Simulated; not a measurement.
# Ti3C2: a trial structure relaxed, part 2 of 2

Aim: relax Ti3C2 from this start, structure listed in a database for this formula (P6_3/mmc, No. 194), and see where it ends.

DFT r2SCAN, scalar-relativistic, plane waves, PAW.

### Step 3. Relaxing cell and atoms

Input file input.yaml:

```yaml
crystal:
  lattice:
    - [3.0666049652, 0.0, 0.0]
    - [-1.5333024826, 2.6557578032, 0.0]
    - [0.0, 0.0, 15.11715007]
  atoms:
    - { symbol: Ti, position: [0.33333333, 0.66666667, 0.84387771] }
    - { symbol: Ti, position: [0.66666667, 0.33333333, 0.34387771] }
    - { symbol: Ti, position: [0.66666667, 0.33333333, 0.15612229] }
    - { symbol: Ti, position: [0.33333333, 0.66666667, 0.65612229] }
    - { symbol: Ti, position: [0.0, 0.0, 0.0] }
    - { symbol: Ti, position: [0.0, 0.0, 0.5] }
    - { symbol: C, position: [0.66666667, 0.33333333, 0.91410376] }
    - { symbol: C, position: [0.33333333, 0.66666667, 0.41410376] }
    - { symbol: C, position: [0.66666667, 0.33333333, 0.58589624] }
    - { symbol: C, position: [0.33333333, 0.66666667, 0.08589624] }
basis:
  ecutwfc: 500
kpoints:
  mp_grid: { grid: [12, 12, 4] }
hamiltonian:
  xc: r2scan
scf:
  occupations: { method: gaussian, width: 0.1 }
output:
  forces: true
  stress: true
  eigenvalues: true
relax:
  adjacent_minimum: "off"
  f_tol: 0.01
  max_steps: 80
  cell: { stress_tol: 0.05 }
```

Started as:

```sh
> dft run input.yaml --threads 1 --pin off --max-ram 2560MiB --backend cpu --events-out ev --progress --plain --runs-dir out
```

Output:

```text
Warning: RAYON_NUM_THREADS=1 ignored (pool sized by the plan → 1); use --threads N
Engine: dft, x86_64-unknown-linux-gnu
Pseudopotentials: kind: paw
Pseudopotential: Ti, paw, valence charge 12, recommended cutoff 500 eV (meta_gga), Ti.paw
Pseudopotential: C, paw, valence charge 4, recommended cutoff 500 eV (meta_gga), C.paw
Functional definition: r2SCAN
  parameter k0 = 0.174
  parameter k1 = 0.065
  parameter a1 = 4.9479
  exchange = r2scan_x(k0 = k0, k1 = k1, a1 = a1)
  correlation = r2scan_c
Crystal: 10 atoms, lattice volume = 123.116 Å³
Basis set: ecut = 500 eV, 3175 PW (Γ), exchange–correlation on 96×96×480 points (64 copies of the dense FFT grid, shifted against one another)
Bands: 54, of which v1, the nominal top of the filled ones, is band 44 counted from 1 (43 counted from 0)
Symmetry: 24 space group operations
Space group: P63/mmc (ITA 194), of the structure as read, at distance tolerance 5.0e-5 Å
k-points: 57 of 576
Non-local potential: Ti, projectors of the file, l = 0: 3, l = 1: 2, l = 2: 3, l = 3: 1
Non-local potential: C, projectors of the file, l = 0: 2, l = 1: 2, l = 2: 1
PAW form: soft (Blöchl's): semilocal exchange-correlation on the pseudo side does not see the compensation charge
PAW frozen core: Ti, regenerated for the run's functional (the file was generated under x = pbe(κ = 0.804, μ = 0.2195149727645171), c = pbe(β = 0.06672455060314922))
PAW frozen core: C, regenerated for the run's functional (the file was generated under x = pbe(κ = 0.804, μ = 0.2195149727645171), c = pbe(β = 0.06672455060314922))
PAW one-centre angular grid: Ti, 590 points (default); XC on 160 Gauss nodes
PAW one-centre angular grid: C, 302 points (default); XC on 239 of its mesh's 2573 points in the sphere
Initial density: superposition of atomic densities (neutral atoms: chi_scale 0, normalization atom), corrected by the library's trained network
Initial wavefunctions: pseudopotential atomic-orbital guess
Functional: x = r2scan, c = r2scan; τ floored in thin density (d = 2e-4 eV/Å³)
SCF iter   1: F=—  HF=-16040.917091 eV  |F-HF|=—  |Δ(HF+E_count)|=         —  Δρ=1.73e-2  dr2=3.88e-1  dr2_τ=6.37e-1  ethr=1.77e-3  ⟨swp⟩=5.2  Hψ=12116  notcnv=0
preconditioner: auto → Kerker (q_TF=auto, 2.580 Å⁻¹)  [metal: Δε(μ)=0.050 eV  Ē_g=6.293 eV  σ=0.100 eV  W_gap=0.28  n_scr=42 (ndim 8)  ℏωp=21.2 eV  f_vac=0.000  D(μ)=2.18/eV (n_scr^D=8)]
SCF iter   2: F=—  HF=-16041.127840 eV  |F-HF|=—  |Δ(HF+E_count)|=   2.11e-1  Δρ=6.29e-3  dr2=3.76e-2  dr2_τ=6.54e-3  ethr=4.41e-4  ⟨swp⟩=3.1  Hψ=6495  notcnv=0  defer=189
SCF iter   3: F=—  HF=-16041.136266 eV  |F-HF|=—  |Δ(HF+E_count)|=   8.43e-3  Δρ=3.64e-3  dr2=1.26e-2  dr2_τ=6.73e-4  ethr=4.27e-5  ⟨swp⟩=2.0  Hψ=3578  notcnv=0  defer=189
SCF iter   4: F=—  HF=-16041.142325 eV  |F-HF|=—  |Δ(HF+E_count)|=   6.06e-3  Δρ=2.20e-3  dr2=1.28e-2  dr2_τ=6.35e-4  ethr=1.44e-5  ⟨swp⟩=2.2  Hψ=4613  notcnv=0  defer=189
SCF iter   5: F=—  HF=-16041.141591 eV  |F-HF|=—  |Δ(HF+E_count)|=   7.35e-4  Δρ=5.92e-4  dr2=5.38e-4  dr2_τ=1.75e-5  ethr=1.44e-5  ⟨swp⟩=2.0  Hψ=3517  notcnv=0  defer=189
SCF iter   6: F=—  HF=-16041.141641 eV  |F-HF|=—  |Δ(HF+E_count)|=   5.07e-5  Δρ=2.23e-4  dr2=1.52e-4  dr2_τ=1.05e-5  ethr=6.11e-7  ⟨swp⟩=2.0  Hψ=4022  notcnv=0  defer=189
SCF iter   7: F=—  HF=-16041.141639 eV  |F-HF|=—  |Δ(HF+E_count)|=   2.19e-6  Δρ=9.54e-5  dr2=3.32e-5  dr2_τ=5.03e-7  ethr=1.73e-7  ⟨swp⟩=2.0  Hψ=3380  notcnv=0  defer=189
SCF iter   8: F=—  HF=-16041.141559 eV  |F-HF|=—  |Δ(HF+E_count)|=   8.00e-5  Δρ=2.05e-5  dr2=1.90e-6  dr2_τ=3.53e-8  ethr=3.77e-8  ⟨swp⟩=2.0  Hψ=3998  notcnv=0  defer=189
SCF iter   9: F=—  HF=-16041.141559 eV  |F-HF|=—  |Δ(HF+E_count)|=   2.55e-8  Δρ=9.09e-6  dr2=1.96e-7  dr2_τ=6.53e-9  ethr=2.16e-9  ⟨swp⟩=2.0  Hψ=3611  notcnv=0  defer=189
SCF iter  10: F=-16041.141559 eV  HF=-16041.141559 eV  |F-HF|=2.83e-9  |Δ(HF+E_count)|=   7.80e-9  Δρ=1.35e-6  dr2=5.19e-9  dr2_τ=1.41e-10  ethr=1.14e-10  ⟨swp⟩=10.3  Hψ=11574  notcnv=0
SCF 1 converged in 10 iterations: F = -16041.141559 eV  dr2 = 5.19e-9
relax step   1: F+E_penalty+E_count = -16041.14155928 eV  Δ(F+E_penalty+E_count) = +0.000e0 eV  max|allowed force component| = 1.022e-1 eV/Å  Δτ_max = 0.0000 Å  P = -0.662 GPa  Ω = 123.116 Å³  (10 SCF iters, dr2 threshold 1.00e-7 eV, accepted)
Crystal: 10 atoms, lattice volume = 123.155 Å³
Basis set: ecut = 500 eV, 3163 PW (Γ), exchange–correlation on 96×96×480 points (64 copies of the dense FFT grid, shifted against one another)
Initial density: handed on by an earlier stage of this run
Initial wavefunctions: those handed on with the density
iter 1 solved again at ethr=1.74e-5 eV; its pass at ethr=3.10e-3 eV (dr2=1.53e-2 eV) is discarded
SCF iter   1: F=—  HF=-16041.132167 eV  |F-HF|=—  |Δ(HF+E_count)|=         —  Δρ=1.60e-3  dr2=1.24e-2  dr2_τ=2.21e-2  ethr=1.74e-5  ⟨swp⟩=1.8  Hψ=12566  notcnv=0
preconditioner: auto → Kerker (q_TF=auto, 2.580 Å⁻¹)  [metal: Δε(μ)=0.027 eV  Ē_g=6.156 eV  σ=0.100 eV  W_gap=0.15  n_scr=42 (ndim 8)  ℏωp=21.2 eV  f_vac=0.000  D(μ)=2.32/eV (n_scr^D=8)]
SCF iter   2: F=—  HF=-16041.142708 eV  |F-HF|=—  |Δ(HF+E_count)|=   1.05e-2  Δρ=8.11e-4  dr2=1.79e-3  dr2_τ=9.27e-5  ethr=1.41e-5  ⟨swp⟩=2.6  Hψ=4846  notcnv=0
SCF iter   3: F=—  HF=-16041.142589 eV  |F-HF|=—  |Δ(HF+E_count)|=   1.20e-4  Δρ=3.80e-4  dr2=1.17e-3  dr2_τ=2.06e-5  ethr=2.04e-6  ⟨swp⟩=2.0  Hψ=3848  notcnv=0
SCF iter   4: F=—  HF=-16041.142493 eV  |F-HF|=—  |Δ(HF+E_count)|=   9.54e-5  Δρ=1.56e-4  dr2=1.08e-4  dr2_τ=1.76e-6  ethr=1.33e-6  ⟨swp⟩=2.0  Hψ=3350  notcnv=0
SCF iter   5: F=—  HF=-16041.142380 eV  |F-HF|=—  |Δ(HF+E_count)|=   1.14e-4  Δρ=7.99e-5  dr2=3.54e-5  dr2_τ=8.23e-7  ethr=1.23e-7  ⟨swp⟩=2.0  Hψ=3830  notcnv=0
SCF iter   6: F=—  HF=-16041.142377 eV  |F-HF|=—  |Δ(HF+E_count)|=   2.88e-6  Δρ=4.55e-5  dr2=2.96e-6  dr2_τ=2.17e-7  ethr=4.03e-8  ⟨swp⟩=2.0  Hψ=3978  notcnv=0
SCF iter   7: F=-16041.142376 eV  HF=-16041.142376 eV  |F-HF|=1.38e-7  |Δ(HF+E_count)|=   1.91e-7  Δρ=1.34e-5  dr2=2.86e-7  dr2_τ=1.62e-8  ethr=1.14e-9  ⟨swp⟩=8.2  Hψ=12350  notcnv=0
SCF 2 converged in 7 iterations: F = -16041.142376 eV  dr2 = 2.86e-7
relax step   2: F+E_penalty+E_count = -16041.14237635 eV  Δ(F+E_penalty+E_count) = -8.171e-4 eV  max|allowed force component| = 3.103e-2 eV/Å  Δτ_max = 0.0092 Å  P = -0.111 GPa  Ω = 123.155 Å³  energy of the carried Pulay correction = -2.154e-5 eV  (7 SCF iters, dr2 threshold 1.00e-6 eV, accepted)
Crystal: 10 atoms, lattice volume = 122.937 Å³
Basis set: ecut = 500 eV, 3151 PW (Γ), exchange–correlation on 96×96×480 points (64 copies of the dense FFT grid, shifted against one another)
iter 1 solved again at ethr=2.78e-6 eV; its pass at ethr=3.10e-3 eV (dr2=2.45e-3 eV) is discarded
SCF iter   1: F=—  HF=-16041.140401 eV  |F-HF|=—  |Δ(HF+E_count)|=         —  Δρ=7.01e-4  dr2=2.18e-3  dr2_τ=5.09e-3  ethr=2.78e-6  ⟨swp⟩=2.0  Hψ=12324  notcnv=0
preconditioner: auto → Kerker (q_TF=auto, 2.580 Å⁻¹)  [metal: Δε(μ)=0.017 eV  Ē_g=6.140 eV  σ=0.100 eV  W_gap=0.10  n_scr=42 (ndim 8)  ℏωp=21.2 eV  f_vac=0.000  D(μ)=2.37/eV (n_scr^D=8)]
SCF iter   2: F=—  HF=-16041.143162 eV  |F-HF|=—  |Δ(HF+E_count)|=   2.76e-3  Δρ=3.47e-4  dr2=2.49e-4  dr2_τ=1.89e-5  ethr=2.47e-6  ⟨swp⟩=2.6  Hψ=5384  notcnv=0
SCF iter   3: F=—  HF=-16041.143151 eV  |F-HF|=—  |Δ(HF+E_count)|=   1.08e-5  Δρ=1.67e-4  dr2=1.75e-4  dr2_τ=2.13e-6  ethr=2.83e-7  ⟨swp⟩=2.5  Hψ=4120  notcnv=0
SCF iter   4: F=—  HF=-16041.143139 eV  |F-HF|=—  |Δ(HF+E_count)|=   1.21e-5  Δρ=6.12e-5  dr2=6.02e-6  dr2_τ=1.98e-7  ethr=1.99e-7  ⟨swp⟩=2.0  Hψ=3674  notcnv=0
SCF iter   5: F=—  HF=-16041.143047 eV  |F-HF|=—  |Δ(HF+E_count)|=   9.27e-5  Δρ=3.71e-5  dr2=6.17e-6  dr2_τ=1.68e-7  ethr=6.84e-9  ⟨swp⟩=2.1  Hψ=4457  notcnv=0
SCF iter   6: F=—  HF=-16041.143046 eV  |F-HF|=—  |Δ(HF+E_count)|=   5.15e-7  Δρ=1.47e-5  dr2=5.58e-7  dr2_τ=3.26e-8  ethr=6.84e-9  ⟨swp⟩=2.0  Hψ=3730  notcnv=0
SCF iter   7: F=-16041.143046 eV  HF=-16041.143046 eV  |F-HF|=3.36e-8  |Δ(HF+E_count)|=   2.50e-8  Δρ=5.15e-6  dr2=5.87e-8  dr2_τ=2.66e-9  ethr=1.28e-10  ⟨swp⟩=6.9  Hψ=11162  notcnv=0
SCF 3 converged in 7 iterations: F = -16041.143046 eV  dr2 = 5.87e-8
relax step   3: F+E_penalty+E_count = -16041.14304595 eV  Δ(F+E_penalty+E_count) = -6.696e-4 eV  max|allowed force component| = 6.371e-3 eV/Å  Δτ_max = 0.0043 Å  P = -0.020 GPa  Ω = 122.937 Å³  energy of the carried Pulay correction = +1.006e-4 eV  (7 SCF iters, dr2 threshold 1.12e-7 eV, accepted)
Initial wavefunctions: pseudopotential atomic-orbital guess (no wavefunctions were taken with the density)
iter 1 solved again at ethr=1.82e-7 eV; its pass at ethr=3.10e-3 eV (dr2=1.60e-4 eV) is discarded
SCF iter   1: F=—  HF=-16041.143019 eV  |F-HF|=—  |Δ(HF+E_count)|=         —  Δρ=7.00e-6  dr2=5.39e-8  dr2_τ=3.76e-8  ethr=1.82e-7  ⟨swp⟩=3.3  Hψ=19395  notcnv=0
eigensolver tolerance schedule: the retry pair's looser diagonalisation over-reported the residual by 2971.20 of it (diagonalisation noise at 0.21 of the residual, at the tolerance the schedule requests for it); recorded, not acted on — ethr = c·dr2/N_el stays at c = 1.0e-1
preconditioner: auto → Kerker (q_TF=auto, 2.580 Å⁻¹)  [metal: Δε(μ)=0.023 eV  Ē_g=6.143 eV  σ=0.100 eV  W_gap=0.13  n_scr=42 (ndim 8)  ℏωp=21.2 eV  f_vac=0.000  D(μ)=2.34/eV (n_scr^D=8)]
SCF iter   2: F=—  HF=-16041.142928 eV  |F-HF|=—  |Δ(HF+E_count)|=   9.10e-5  Δρ=3.91e-6  dr2=1.87e-8  dr2_τ=2.06e-9  ethr=6.12e-11  ⟨swp⟩=2.6  Hψ=5200  notcnv=0
SCF iter   3: F=—  HF=-16041.142928 eV  |F-HF|=—  |Δ(HF+E_count)|=   4.24e-9  Δρ=2.20e-6  dr2=1.28e-8  dr2_τ=4.03e-10  ethr=2.13e-11  ⟨swp⟩=2.0  Hψ=3344  notcnv=0
SCF iter   4: F=—  HF=-16041.142928 eV  |F-HF|=—  |Δ(HF+E_count)|=  8.33e-10  Δρ=1.08e-6  dr2=2.13e-9  dr2_τ=2.12e-10  ethr=1.46e-11  ⟨swp⟩=2.0  Hψ=3982  notcnv=0
SCF iter   5: F=—  HF=-16041.142928 eV  |F-HF|=—  |Δ(HF+E_count)|=  3.57e-10  Δρ=5.37e-7  dr2=7.99e-10  dr2_τ=5.24e-11  ethr=2.42e-12  ⟨swp⟩=2.0  Hψ=4307  notcnv=0
SCF iter   6: F=—  HF=-16041.142928 eV  |F-HF|=—  |Δ(HF+E_count)|=  1.82e-11  Δρ=1.52e-7  dr2=1.27e-10  dr2_τ=1.32e-12  ethr=1.00e-12  ⟨swp⟩=1.7  Hψ=3162  notcnv=0
SCF iter   7: F=-16041.142928 eV  HF=-16041.142928 eV  |F-HF|=5.46e-12  |Δ(HF+E_count)|=  9.09e-12  Δρ=3.69e-8  dr2=6.14e-12  dr2_τ=9.95e-14  ethr=1.00e-12  ⟨swp⟩=4.7  Hψ=9036  notcnv=0
SCF 4 converged in 7 iterations: F = -16041.142928 eV  dr2 = 6.14e-12
relax step   4: F+E_penalty+E_count = -16041.14292847 eV  Δ(F+E_penalty+E_count) = +1.175e-4 eV  max|allowed force component| = 6.348e-3 eV/Å  Δτ_max = 0.0000 Å  P = -0.020 GPa  Ω = 122.937 Å³  stress off target by 4.60e-2 GPa  SCF on the basis re-selected at this cell (its energy is not comparable with the rows above)  (7 SCF iters)
basis re-selected at this cell: Δ(F+E_penalty+E_count) = +1.175e-4 eV, ΔP = -0.001 GPa vs the last step (what re-selecting the basis moved, of the pressure what is left beyond the Pulay correction that the steps carried, after the strain that the cell walked since its last selection, with what the two solves' SCF thresholds leave and, on support functions, any second-order correction that the steps lacked; it is no measure of the basis error at this ecutwfc). This SCF's stress stands 4.60e-2 GPa from its target on what of the cell is left free (relax.cell.stress_tol is 5.00e-2 GPa) and its largest allowed force component is 6.35e-3 eV/Å (relax.f_tol is 1.00e-2 eV/Å): within both
SCF converged after 7 iterations
Free energy (F): -16041.142928 eV
Harris-Foulkes:  -16041.142928 eV  (|F-HF|=5.46e-12)
Internal energy: -16041.131216 eV  (E = F + TS)
E sigma→0 (E₀):  -16041.137072 eV
Entropy (-TS):   -0.011713 eV (-1.171 meV/atom)
Fermi energy:    13.746754 eV
--- Per-component energies (eV) ---
  E_band       = -939.197729
  E_kinetic    = 2000.704397
  E_local      = -5728.084733  (includes V_loc(G=0)·N_el)
  E_nonlocal   = 140.944393
  E_hartree    = 2374.479623
  E_xc         = -755.132132
  E_vxc        = -1069.145521  (∫ρ·V_xc dr)
  E_paw        = -6739.623288  (= ΣΔE_a)
  E_vpaw       = -1101.104861  (= ΣTr[D̂ρ^β])
  E_aug_tail   = 0.000563  (compensation charges beyond the density's cutoff)
  E_vtau       = 68.528721  (kinetic-family band-sum trace: ∫τ·v_τ [+ j·A + Jᵃ·Aᵃ] dr)
  E_ewald      = -7332.800201
  E_core_change = -1.619838  (= ΣΔE_core)
  E_smearing   = -0.011713  (= −TS)
  E_closure    = 0.000000  (closes the sum)
  Σ components = -16041.142928   (vs F -16041.142928, Δ=0.00e0)
--- Forces (eV/Å), atoms counted from 1 ---
  atom   1  Ti     0.00000000     0.00000000     0.00407127
  atom   2  Ti    -0.00000000    -0.00000000     0.00407127
  atom   3  Ti    -0.00000000    -0.00000000    -0.00407127
  atom   4  Ti     0.00000000     0.00000000    -0.00407127
  atom   5  Ti    -0.00000000     0.00000000     0.00000000
  atom   6  Ti     0.00000000     0.00000000     0.00000000
  atom   7  C     -0.00000000    -0.00000000    -0.00634772
  atom   8  C      0.00000000     0.00000000    -0.00634772
  atom   9  C     -0.00000000    -0.00000000     0.00634772
  atom  10  C      0.00000000     0.00000000     0.00634772
  max |Σ_I F_I| component: 8.33e-17 eV/Å
--- Stress (GPa, compression-positive) ---
       -0.007545       0.000000      -0.000000
       -0.000000      -0.007545       0.000000
       -0.000000       0.000000      -0.045977
  P = ⅓ Tr σ = -0.0204 GPa (-0.204 kbar)
--- Band table (eV; the first three rows and the last of 57) ---
  k-point 0: bands = ["-45.7329", "-45.7231", "-45.7083", "-45.6969", "-45.5447", "-45.5430", "-21.2958", "-21.1632", "-21.1540", "-20.9492", "-20.7299", "-20.7236", "-20.7236", "-20.7189", "-20.7189", "-20.7049", "-20.7049", "-20.6996", "-20.6996", "-20.6572", "-20.5580", "-20.5580", "-20.5573", "-20.5573", "0.6817", "0.7560", "2.1278", "2.2633", "7.3786", "7.8250", "9.5906", "10.4104", "10.4104", "10.4524", "10.4524", "10.6361", "11.3171", "11.5926", "11.5926", "11.6856", "11.6856", "11.8674", "14.0162", "14.1508", "14.1508", "14.2876", "14.2876", "14.2894", "15.0768", "15.0768", "15.1001", "15.1001", "15.3339", "15.3339"]
  k-point 1: bands = ["-45.7318", "-45.7253", "-45.7059", "-45.6981", "-45.5444", "-45.5433", "-21.2864", "-21.2153", "-21.0938", "-20.9730", "-20.7230", "-20.7230", "-20.7198", "-20.7198", "-20.7154", "-20.7039", "-20.7039", "-20.7003", "-20.7003", "-20.6654", "-20.5579", "-20.5579", "-20.5574", "-20.5574", "0.6919", "0.7443", "2.1482", "2.2439", "7.4325", "7.7435", "9.7261", "10.4162", "10.4162", "10.4250", "10.4459", "10.4459", "11.4687", "11.6063", "11.6063", "11.6721", "11.6721", "11.8219", "14.0537", "14.1674", "14.1674", "14.2470", "14.2630", "14.2630", "15.1095", "15.1095", "15.1159", "15.1159", "15.3320", "15.3320"]
  k-point 2: bands = ["-45.7290", "-45.7290", "-45.7016", "-45.7016", "-45.5439", "-45.5439", "-21.2589", "-21.2589", "-21.0282", "-21.0282", "-20.7216", "-20.7216", "-20.7216", "-20.7216", "-20.7019", "-20.7019", "-20.7019", "-20.7019", "-20.6876", "-20.6876", "-20.5577", "-20.5577", "-20.5577", "-20.5577", "0.7174", "0.7174", "2.1965", "2.1965", "7.5752", "7.5752", "10.0514", "10.0514", "10.4308", "10.4308", "10.4308", "10.4308", "11.6393", "11.6393", "11.6393", "11.6393", "11.6837", "11.6837", "14.1479", "14.1479", "14.2114", "14.2114", "14.2114", "14.2114", "15.1390", "15.1390", "15.1390", "15.1390", "15.3793", "15.3793"]
  k-point 56: bands = ["-45.6672", "-45.6672", "-45.6421", "-45.6421", "-45.4993", "-45.4993", "-21.1221", "-21.1221", "-21.0377", "-21.0377", "-21.0367", "-21.0367", "-20.9959", "-20.9959", "-20.9479", "-20.9479", "-20.9385", "-20.9385", "-20.7677", "-20.7677", "-20.7337", "-20.7337", "-20.6939", "-20.6939", "2.9780", "2.9780", "2.9852", "2.9852", "8.6840", "8.6840", "9.4425", "9.4425", "9.5714", "9.5714", "9.8130", "9.8130", "10.4815", "10.4815", "10.6790", "10.6790", "12.6173", "12.6173", "13.1802", "13.1802", "14.2513", "14.2513", "14.4948", "14.4948", "15.0369", "15.0369", "15.9818", "15.9818", "16.3603", "16.3603"]
--- Relaxed structure (3 steps of the walk, 3 accepted, 1 SCFs on fresh bases) ---
  F+E_penalty+E_count = -16041.14292847 eV   max|allowed force component| = 6.348e-3 eV/Å   (the final SCF, on the basis selected at the relaxed cell)
  cell:  # Å, volume = 122.9368 Å³
    - [3.063904355642551, 4.748825774604459e-34, 3.288136684241189e-20]
    - [-1.5319521778212755, 2.6534190067522405, -1.644068342120663e-20]
    - [1.6209213860523798e-19, -4.681966716033576e-33, 15.12170303017027]
  atoms:
    - { symbol: Ti, position: [0.3333333333333333, 0.6666666666666666, 0.8442018990453197] }
    - { symbol: Ti, position: [0.6666666666666666, 0.3333333333333333, 0.34420189904531967] }
    - { symbol: Ti, position: [0.6666666666666666, 0.3333333333333333, 0.15579810095468033] }
    - { symbol: Ti, position: [0.3333333333333333, 0.6666666666666666, 0.6557981009546804] }
    - { symbol: Ti, position: [2.280299804176926e-34, -1.2086505918411467e-35, 8.606401345214733e-21] }
    - { symbol: Ti, position: [-2.6782463289135e-34, -1.2086505918411462e-35, 0.5] }
    - { symbol: C, position: [0.6666666666666666, 0.3333333333333333, 0.9141840123195317] }
    - { symbol: C, position: [0.3333333333333333, 0.6666666666666666, 0.41418401231953156] }
    - { symbol: C, position: [0.6666666666666666, 0.3333333333333333, 0.5858159876804683] }
    - { symbol: C, position: [0.3333333333333333, 0.6666666666666666, 0.08581598768046841] }
```

Wall time 80 s (1 thread of Intel Xeon 6975P-C (Granite Rapids), shared host); peak memory 0.95 GiB.

Relaxation path:

```
step  E - E(step 1) (eV/cell)  largest force component (eV/Å)  pressure (GPa)  volume (Å³)
   1                   0.0000                          0.1022           -0.66       123.12
   2                  -0.0008                          0.0310           -0.11       123.16
   3                  -0.0015                          0.0064           -0.02       122.94
   4                  -0.0014                          0.0063           -0.02       122.94
```

Step 1 is the start. Step 4 repeats the geometry before it on a plane-wave basis chosen anew for that cell, so its energy need not be comparable with the rows above.

|  | before | after | change |
| --- | --- | --- | --- |
| a (Å) | 3.067 | 3.064 | -0.1 % |
| b (Å) | 3.067 | 3.064 | -0.1 % |
| c (Å) | 15.117 | 15.122 | 0.0 % |
| volume (Å³/atom) | 12.31 | 12.29 | -0.1 % |
| shortest distance (Å) | 2.064 | 2.061 | -0.1 % |
| space group (0.01 Å) | P6_3/mmc | P6_3/mmc | same |

Forces and stress were held to the start's 24 operations: a distortion of lower symmetry was not tested.

### Step 4. Results

What follows sums up all 2 parts. Changes of volume or cell count from the first structure of part 1.

Formation energies count from the elements, computed with the same settings in runs not shown here.

```
                          quantity                                                                        value
                              cell  a = 3.064 Å, b = 3.064 Å, c = 15.122 Å, α = 90.00°, β = 90.00°, γ = 120.00°
                       space group                                                           P6_3/mmc (No. 194)
                            volume                                                                12.29 Å³/atom
                   gap on the mesh                                                                 none (metal)
formation energy from the elements                                                               -0.824 eV/atom
```

In words: The space group stayed P6_3/mmc, and from the first guess the volume went from 12.31 to 12.29 Å³/atom. With -0.82 eV/atom it lies under the elements, which doesn't yet make it stable against other compounds of them.
